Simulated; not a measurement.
**CaVO3 (Pm-3m): cell relaxations under several functionals**

Aim: cell relaxations under several functionals, for CaVO3 (Pm-3m), run from a script.

Computed with an electronic-structure code through its Python package. The levels of theory stand in the script.

## (1) The system

The structure is cubic, space group Pm-3m (No. 221). The conventional cell has a = 3.830 Å, b = 3.830 Å, c = 3.830 Å, α = 90.00°, β = 90.00°, γ = 90.00°. Around Ca (site symmetry m-3m) lie 12 O at 2.71 Å. V (site symmetry m-3m) has 6 O at 1.92 Å as nearest neighbours. O (site symmetry 4/mmm) has 2 V at 1.92 Å and 4 Ca at 2.71 Å as nearest neighbours.

The script reads cavo3.extxyz:

```xyz
5
Lattice="3.830406 0.0 0.0 0.0 3.830406 0.0 0.0 0.0 3.830406" Properties=species:S:1:pos:R:3:initial_magmoms:R:1 pbc="T T T"
Ca    0.00000000    0.00000000    0.00000000  0.00
V     1.91520300    1.91520300    1.91520300  2.00
O     1.91520300    1.91520300    0.00000000  0.00
O     1.91520300    0.00000000    1.91520300  0.00
O     0.00000000    1.91520300    1.91520300  0.00
```

## (2) The code

File run_lattice.py:

```python
# -*- coding: utf-8 -*-
'''How the lattice of CaVO3 depends on the functional.'''

import dft as az
import numpy as np

SMEARING = 'fermi_dirac'
TOLERANCE = 1e-07
FMAX = 0.1

def edges_and_angles(cell):
    cell = np.asarray(cell)
    a, b, c = np.linalg.norm(cell, axis=1)
    cosines = cell[1] @ cell[2] / (b * c), cell[0] @ cell[2] / (a * c), cell[0] @ cell[1] / (a * b)
    return (a, b, c, *np.degrees(np.arccos(cosines)))

crystal = az.Crystal.from_extxyz('cavo3.extxyz')

model = (
    crystal.calculation()
    .initial_density(normalization='atom')
    .kpoints(6)
    .accuracy('medium')
    .occupations(SMEARING)
    .spin('collinear')
    .scf(tolerance=TOLERANCE)
    .relax(cell=True, force_tolerance=FMAX, max_displacement=0.3)
)

levels = [('pbesol', 'none'), ('blyp', 'd3bj'), ('pbesol', 'd3bj')]
print('level            a       b       c    alpha   beta  gamma  V/atom  steps')
for name, dispersion in levels:
    seen = []
    run = model.functional(name, dispersion=dispersion).session().plan()
    outcome = run.execute(on_event=lambda e: seen.append(e) if e['event'] == 'relax_step' else None)
    cell = outcome.lattice.cell_ang
    label = name if dispersion == 'none' else f'{name}+{dispersion}'
    print('{:13s} {:7.4f} {:7.4f} {:7.4f} {:6.2f} {:6.2f} {:6.2f}'.format(label, *edges_and_angles(cell)), f'{abs(np.linalg.det(cell)) / len(outcome.lattice.sites):7.3f} {len(seen):5d}')
```

## (3) The input behind the calls

The engine receives this input (first run):

```yaml
crystal:
  lattice:
    - [3.830406, 0.0, 0.0]
    - [0.0, 3.830406, 0.0]
    - [0.0, 0.0, 3.830406]
  atoms:
    - { symbol: Ca, position: [0.0, 0.0, 0.0], spin: 0.0 }
    - { symbol: V, position: [0.5, 0.5, 0.5], spin: 2.0 }
    - { symbol: O, position: [0.5, 0.5, 0.0], spin: 0.0 }
    - { symbol: O, position: [0.5, 0.0, 0.5], spin: 0.0 }
    - { symbol: O, position: [0.0, 0.5, 0.5], spin: 0.0 }
accuracy: medium
kpoints:
  mp_grid:
    grid: [6, 6, 6]
hamiltonian:
  xc: pbesol
  dispersion: none
magnetization:
  spin_polarized: true
scf:
  convergence:
    dr2_threshold: 1.0e-07
  occupations:
    method: fermi_dirac
  initial_density:
    normalization: atom
relax:
  f_tol: 0.1
  max_displacement: 0.3
  cell: {}
```

## (4) The run

Command:

```
$ python run_lattice.py
```

The program printed:

```text
level            a       b       c    alpha   beta  gamma  V/atom  steps
DeckWarning: basis.ecutwfc = 420 eV, auto-derived from the records' recommended cutoffs: set by Ca (normal level)
DeckWarning: relax.cell: scf.convergence.dr2_threshold = 1e-7 eV (the SCF's general default) is looser than the 5e-10 eV advised for a relaxation that steers and ends on the stress (1e-10 eV for each atom of the cell: 5). What an SCF threshold leaves in a stress goes as its square root, and in the free energy as the threshold itself, and one threshold admits the most on a small cell: of the crystals measured, under no hybrid functional and no lock of the moments, on runs that ended without the residual-converged pass, on stresses that held no estimate of that error, the worst erred by over 100 MPa in a component at 1e-7 eV an atom and by under 5 at 1e-10. Set scf.convergence.dr2_threshold [...]
RunWarning: the starting moments were not kept: the SCF closed with an absolute magnetisation of 1.7e-5 μB, where they sum to 2 μB in size (1 site). That is at most 0.1 of that sum. Measured as dr2_m measures the in/out step, that magnetisation stands 2.3e-10 eV from none, at or under the dr2_threshold of 1.0e-7 eV: it is no larger than a step whose dr2_m would equal this threshold. The system may hold no moment; this SCF shows only that its start led to no more than that. To try another start: raise the starting moments (crystal.atoms[].spin, magnetization.per_species, magnetization.initial_magnetization, or on a non-collinear deck that types none of these the spinor_matrix: blocks that [...]
pbesol         3.7550  3.7550  3.7550  90.00  90.00  90.00  10.589     7
blyp+d3bj      3.7774  3.7774  3.7774  90.00  90.00  90.00  10.779     7
pbesol+d3bj    3.7318  3.7318  3.7318  90.00  90.00  90.00  10.394     7
```

(Warnings from the package without file and line, shortened, repeats left out.)

It took 78 s on 1 thread of Arm Neoverse V2, shared host; peak memory 0.46 GiB.

## (5) What changed from run to run

The engine's inputs for the other runs:

Run 2, against run 1:

```diff
@@ -17,2 +17,2 @@
-  xc: pbesol
-  dispersion: none
+  xc: blyp
+  dispersion: d3bj
```

Run 3, against run 1:

```diff
@@ -18 +18 @@
-  dispersion: none
+  dispersion: d3bj
```

## (6) What each run gave

From the records of these 3 runs:

| run | functional | dispersion | energy (eV/atom) | final volume (Å³/atom) | pressure (GPa) | SCF cycles in all | CPU time (s) |
| --- | --- | --- | --- | --- | --- | --- | --- |
| 1 | pbesol | none | -1273.6021 | 10.59 | -0.01 | 73 | 26 |
| 2 | blyp | d3bj | -1291.8545 | 10.78 | -0.01 | 72 | 26 |
| 3 | pbesol | d3bj | -1273.8485 | 10.39 | -0.01 | 73 | 25 |

Energies are free energies F = E - TS of the smeared occupations. Totals under unlike functionals or potentials can't be compared directly.

## (7) How the relaxation of run 1 went

Relaxation path:

| step | energy from step 1 (eV/cell) | largest force component (eV/Å) | pressure (GPa) | volume (Å³) |
| --- | --- | --- | --- | --- |
| 1 | 0.0000 | 0.0000 | -10.76 | 56.20 |
| 2 | -0.1170 | 0.0000 | -2.61 | 53.72 |
| 3 | -0.1260 | 0.0000 | 0.25 | 52.98 |
| 4 | -0.1258 | 0.0000 | 0.00 | 53.04 |
| 5 | -0.1154 | 0.0000 | -0.37 | 53.04 |
| 6 | -0.1160 | 0.0000 | 0.00 | 52.95 |
| 7 | -0.1152 | 0.0000 | -0.01 | 52.95 |

Step 1 is the start. Steps 5, 7 each repeat the geometry before them on a plane-wave basis chosen anew, so the energy can jump there without any move.

|  | before | after | change |
| --- | --- | --- | --- |
| a (Å) | 3.830 | 3.755 | -2.0 % |
| b (Å) | 3.830 | 3.755 | -2.0 % |
| c (Å) | 3.830 | 3.755 | -2.0 % |
| volume (Å³/atom) | 11.24 | 10.59 | -5.8 % |
| shortest distance (Å) | 1.915 | 1.878 | -2.0 % |
| space group (0.01 Å) | Pm-3m | Pm-3m | same |

The run keeps the 48 symmetry operations of the start, so it could not have lowered the symmetry.

## (8) How the relaxation of run 3 went

Step by step:

| step | energy from step 1 (eV/cell) | largest force component (eV/Å) | pressure (GPa) | volume (Å³) |
| --- | --- | --- | --- | --- |
| 1 | 0.0000 | 0.0000 | -14.16 | 56.20 |
| 2 | -0.1991 | 0.0000 | -3.49 | 52.96 |
| 3 | -0.2133 | 0.0000 | 0.45 | 51.98 |
| 4 | -0.2129 | 0.0000 | 0.00 | 52.08 |
| 5 | -0.2003 | 0.0000 | -0.46 | 52.08 |
| 6 | -0.2010 | 0.0000 | 0.00 | 51.97 |
| 7 | -0.2004 | 0.0000 | -0.01 | 51.97 |

Step 1 is the start. Steps 5, 7 each repeat the geometry before them on a plane-wave basis chosen anew, so the energy can jump there without any move.

|  | before | after | change |
| --- | --- | --- | --- |
| a (Å) | 3.830 | 3.732 | -2.6 % |
| b (Å) | 3.830 | 3.732 | -2.6 % |
| c (Å) | 3.830 | 3.732 | -2.6 % |
| volume (Å³/atom) | 11.24 | 10.39 | -7.5 % |
| shortest distance (Å) | 1.915 | 1.866 | -2.6 % |
| space group (0.01 Å) | Pm-3m | Pm-3m | same |

The run keeps the 48 symmetry operations of the start, so it could not have lowered the symmetry.

## (9) Outcome

```
      quantity                                             value
 runs compared                                                 3
relaxed volume  10.39 (pbesol d3bj) to 10.78 Å³/atom (blyp d3bj)
```

What this shows: From smallest to largest: PBEsol+D3BJ (10.39 Å³ an atom, -7.5 % against the start), PBEsol (10.59 Å³ an atom, -5.8 % against the start) and BLYP+D3BJ (10.78 Å³ an atom, -4.1 % against the start). The spread is 3.7 % in volume. In run 1, over 4 moves the cell shrank by 5.8 % in volume, and the space group stayed Pm-3m. In run 3, over 4 moves the cell shrank by 7.5 % in volume, and the space group stayed Pm-3m. Notes:
- The SCF didn't keep the moments it started from (some shrank, vanished or turned); what is printed is the state reached.
- Forces vanish by symmetry, so the ions can't move, and the end may be a saddle.
- BLYP and dispersion corrections can be off by several per cent in the lattices of metals, and by several GPa in the pressure at a fixed cell.
- The mesh is modest for a metal, so energies can be off by several to tens of meV an atom and pressures by half a GPa or more; differences at equal mesh fare better.
- With one magnetic atom the cell can hold only ferromagnetic order.
- Without a Hubbard U or exact exchange, semilocal functionals often make such 3d compounds metallic or too weakly gapped.
- This cell is a computed structure, which may not be the phase found in nature. The starting moments were not kept in at least one run, so it stands on a weaker or other magnetic state than the one typed.
